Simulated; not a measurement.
**C2H4GeO: reading failed and doubtful runs**

Aim: try 3 inputs for C2H4GeO as typed, read how each ends, and find what has to change.

The runs use an electronic-structure code, Gaussian basis; the settings change from run to run.

## (1) The geometry

The structure was relaxed beforehand with PBE0-D4 in a triple-zeta def2 set.

SMILES `C#[C][GeH2][OH]`, 8 atoms, charge 0, spin multiplicity 1.

Atoms are counted from 1 here; the program's logs count them from 0.

Bond lengths: C1–C2 1.204 Å, C1–H5 1.066 Å, C2–Ge3 1.892 Å, Ge3–O4 1.778 Å, Ge3–H6 1.538 Å, Ge3–H7 1.538 Å, O4–H8 0.960 Å. Angles: C2–C1–H5 179.4°, C1–C2–Ge3 178.1°, C2–Ge3–O4 104.8°, C2–Ge3–H6 110.0°, C2–Ge3–H7 110.0°, O4–Ge3–H6 110.3°, O4–Ge3–H7 110.3°, H6–Ge3–H7 111.2°, Ge3–O4–H8 112.5°.

## (2) Input 1

Input file in.yaml:

```yaml
crystal:
  periodic: [false, false, false]
  atoms:
    - {symbol: C, position_ang: [-0.588377, 1.880254, -1.164889]}
    - {symbol: C, position_ang: [-0.193742, 0.904355, -0.594172]}
    - {symbol: Ge, position_ang: [0.512385, -0.476149, 0.484416]}
    - {symbol: O, position_ang: [-0.737110, -1.763408, 0.395739]}
    - {symbol: H, position_ang: [-1.055280, 2.727636, -1.734416]}
    - {symbol: h, position_ang: [0.749876, -0.057505, 1.905032]}
    - {symbol: H, position_ang: [1.805816, -1.008648, -0.099602]}
    - {symbol: H, position_ang: [-0.492771, -2.537445, 0.884409]}
basis:
  gaussian: {orbitals: def2-SVPD}
hamiltonian: {xc: {name: B3LYP5}}
scf: {lower_state_search: full}
```

Command:

```sh
$ dft run in.yaml --threads 2 --pin off --events-out ev --progress --plain --max-ram 4352MiB
```

The program printed:

```text
Error: YAML parse error: error: line 9 column 16: `h` is not an element symbol (H … Og, case-exact)
  --> <input>:9:16
   |
 7 |     - {symbol: O, position_ang: [-0.737110, -1.763408, 0.395739]}
 8 |     - {symbol: H, position_ang: [-1.055280, 2.727636, -1.734416]}
 9 |     - {symbol: h, position_ang: [0.749876, -0.057505, 1.905032]}
   |                ^ `h` is not an element symbol (H … Og, case-exact)
10 |     - {symbol: H, position_ang: [1.805816, -1.008648, -0.099602]}
11 |     - {symbol: H, position_ang: [-0.492771, -2.537445, 0.884409]}
   |
```

Wall time 0.05 s (2 threads of Arm Neoverse V1, shared host).

**Diagnosis.** Refused before any calculation. An element symbol is wrong. Its coordinates are also moved off the relaxed structure. To mend it, correct the symbol.

## (3) Input 2

Input file in.yaml:

```yaml
crystal:
  periodic: [false, false, false]
  atoms:
    - {symbol: C, position_ang: [-1.295663, 4.016364, -2.530636]}
    - {symbol: C, position_ang: [-0.409221, 2.054536, -1.175594]}
    - {symbol: Ge, position_ang: [1.090780, -0.957398, 0.979141]}
    - {symbol: O, position_ang: [-1.511514, -3.657530, 0.794877]}
    - {symbol: H, position_ang: [-2.100219, 5.740097, -3.734908]}
    - {symbol: H, position_ang: [1.523295, -0.014430, 4.056751]}
    - {symbol: H, position_ang: [3.877672, -1.983540, -0.335454]}
    - {symbol: H, position_ang: [-0.980402, -5.318690, 1.827975]}
basis:
  gaussian: {orbitals: STO-3G}
total_charge: 1
magnetization: {spin_polarized: true, initial_magnetization: 1}
hamiltonian: {xc: {name: SVWN5}}
output: {forces: true}
```

The command is unchanged.

The program printed:

```text
Functional definition: SVWN5
  name "SVWN5"
  cite "Dirac, Proc. Camb. Phil. Soc. 26, 376 (1930) doi:10.1017/S0305004100016108"
  cite "Slater, Phys. Rev. 81, 385 (1951) doi:10.1103/PhysRev.81.385"
  cite "Vosko, Wilk & Nusair, Can. J. Phys. 58, 1200 (1980) doi:10.1139/p80-159"
  exchange = slater_x
  correlation = vwn5_c
404 factors; integrals over basis functions are off by at most 3.7e-5 eV
mean field evaluation 1: about -57815.1588 eV, gradient 2.3e2 eV
mean field evaluation 2: about -59442.7644 eV, gradient 3.7e1 eV
mean field evaluation 4: about -57545.5446 eV, gradient 2.0e2 eV
mean field evaluation 8: about -59467.9709 eV, gradient 7.5e1 eV
mean field evaluation 16: about -59820.6422 eV, gradient 5.0e0 eV
mean field evaluation 32: about -59825.1182 eV, gradient 5.4e0 eV
mean field evaluation 64: about -59825.4962 eV, gradient 2.9e-5 eV
mean field evaluation 96: about -58116.4924 eV, gradient 1.5e2 eV
mean field evaluation 128: about -59825.3732 eV, gradient 2.5e-1 eV
mean field evaluation 160: about -59821.2670 eV, gradient 7.7e0 eV
mean field evaluation 192: about -59826.3857 eV, gradient 5.5e-2 eV
mean field evaluation 224: about -59826.3899 eV, gradient 2.2e-3 eV
mean field evaluation 256: about -59826.3903 eV, gradient 2.6e-2 eV
mean field evaluation 288: about -59821.0222 eV, gradient 8.7e0 eV
mean field evaluation 320: about -59779.5632 eV, gradient 5.5e1 eV
mean field evaluation 352: about -59826.3899 eV, gradient 1.2e-1 eV
mean field evaluation 384: about -59826.3808 eV, gradient 5.5e-1 eV
mean field evaluation 416: about -59826.3892 eV, gradient 3.0e-2 eV
mean field evaluation 448: about -59825.7182 eV, gradient 3.9e0 eV
mean field evaluation 480: about -59826.3890 eV, gradient 4.1e-3 eV
mean field evaluation 512: about -59826.3890 eV, gradient 1.8e-2 eV
mean field evaluation 544: about -59826.3878 eV, gradient 3.1e-2 eV
mean field evaluation 576: about -59826.3890 eV, gradient 1.4e-3 eV
mean field evaluation 608: about -59826.3891 eV, gradient 1.2e-2 eV
mean field evaluation 640: about -59826.3878 eV, gradient 1.1e-1 eV
mean field evaluation 672: about -59826.3889 eV, gradient 2.4e-2 eV
mean field -59826.39028412 eV, -2198.5792911575 hartree, gradient 2.6e-10 eV, S^2 5.237136; 12 other end points of the search recorded, 0 dependent functions left out
the calculation of the forces begins
reference -59826.39031480 eV, -2198.5792922851 hartree; 28, 27 occupied and 9, 10 virtual orbitals, 404 factors
Total energy: -59826.39031480 eV, -2198.5792922851 hartree
Atom 0 at    -1.295663     4.016364    -2.530636 Å, force     0.377888    -0.893342     0.603123 eV/Å
Atom 1 at    -0.409221     2.054536    -1.175594 Å, force    -0.903368     2.161614    -1.452659 eV/Å
Atom 2 at     1.090780    -0.957398     0.979141 Å, force     0.047261    -0.297803     0.159076 eV/Å
Atom 3 at    -1.511514    -3.657530     0.794877 Å, force     0.967940    -1.729843     1.298596 eV/Å
Atom 4 at    -2.100219     5.740097    -3.734908 Å, force     0.583021    -1.298906     0.894666 eV/Å
Atom 5 at     1.523295    -0.014430     4.056751 Å, force    -0.054781    -0.127608    -0.408326 eV/Å
Atom 6 at     3.877672    -1.983540    -0.335454 Å, force    -0.368427     0.134986     0.177467 eV/Å
Atom 7 at    -0.980402    -5.318690     1.827975 Å, force    -0.649534     2.050902    -1.271942 eV/Å
Dipole moment:    -0.381793     0.284512    -0.331939 e Å
```

It took 64 s on 2 threads of Arm Neoverse V1, shared host.

What is wrong: It ended without an error, which proves nothing about the input. The geometry is stretched to more than twice its size. The shortest distance is 2.03 Å (O4–H8), against 0.96 Å in the relaxed molecule. It also asks for charge 1 and multiplicity 2, another species or state than the molecule above. Its coordinates are also moved off the relaxed structure. Its energy is no property of the relaxed molecule. Fix: use the relaxed coordinates, and set charge and spin to those of the species named.

## (4) Input 3

Input file in.yaml:

```yaml
crystal:
  periodic: [false, false, false]
  atoms:
    - {symbol: C, position_ang: [-0.613477, 1.901688, -1.198218]}
    - {symbol: C, position_ang: [-0.193760, 0.972792, -0.556626]}
    - {symbol: Ge, position_ang: [0.516468, -0.453313, 0.463608]}
    - {symbol: O, position_ang: [-0.715679, -1.731785, 0.376362]}
    - {symbol: H, position_ang: [-0.994422, 2.717849, -1.768422]}
    - {symbol: H, position_ang: [0.721257, -0.006832, 1.920810]}
    - {symbol: H, position_ang: [1.836019, -0.939176, -0.158832]}
    - {symbol: H, position_ang: [-0.464206, -2.518319, 0.865518]}
basis:
  gaussian: {orbitals: aug-cc-pVTZ, nuclear_model: gaussian}
hamiltonian: {xc: {name: B2PLYP}, dispersion: rvv10}
```

Same command.

The program printed:

```text
Error: invalid value for `hamiltonian.dispersion`: this functional's text states its nonlocal part
```

It took 0.05 s on 2 threads of Arm Neoverse V1, shared host.

**Diagnosis.** Refused before any calculation. The dispersion term doesn't go with the functional. Fix: leave the dispersion key out, or pick one that has parameters for this functional.

## (5) Summary

| input | level | ended | cause | time |
| --- | --- | --- | --- | --- |
| 1 | B3LYP5/def2-SVPD | refused | an element symbol is wrong | 0.05 s |
| 2 | SVWN5/STO-3G | converged | the geometry is stretched to more than twice its size | 64 s |
| 3 | B2PLYP/aug-cc-pVTZ | refused | the dispersion term doesn't go with the functional | 0.05 s |

In words: 2 refused, 1 converged. A refusal costs next to no computing time. The dangerous case is the input that converges on a wrong geometry, charge, spin, basis or grid: often only a look at the input shows it.
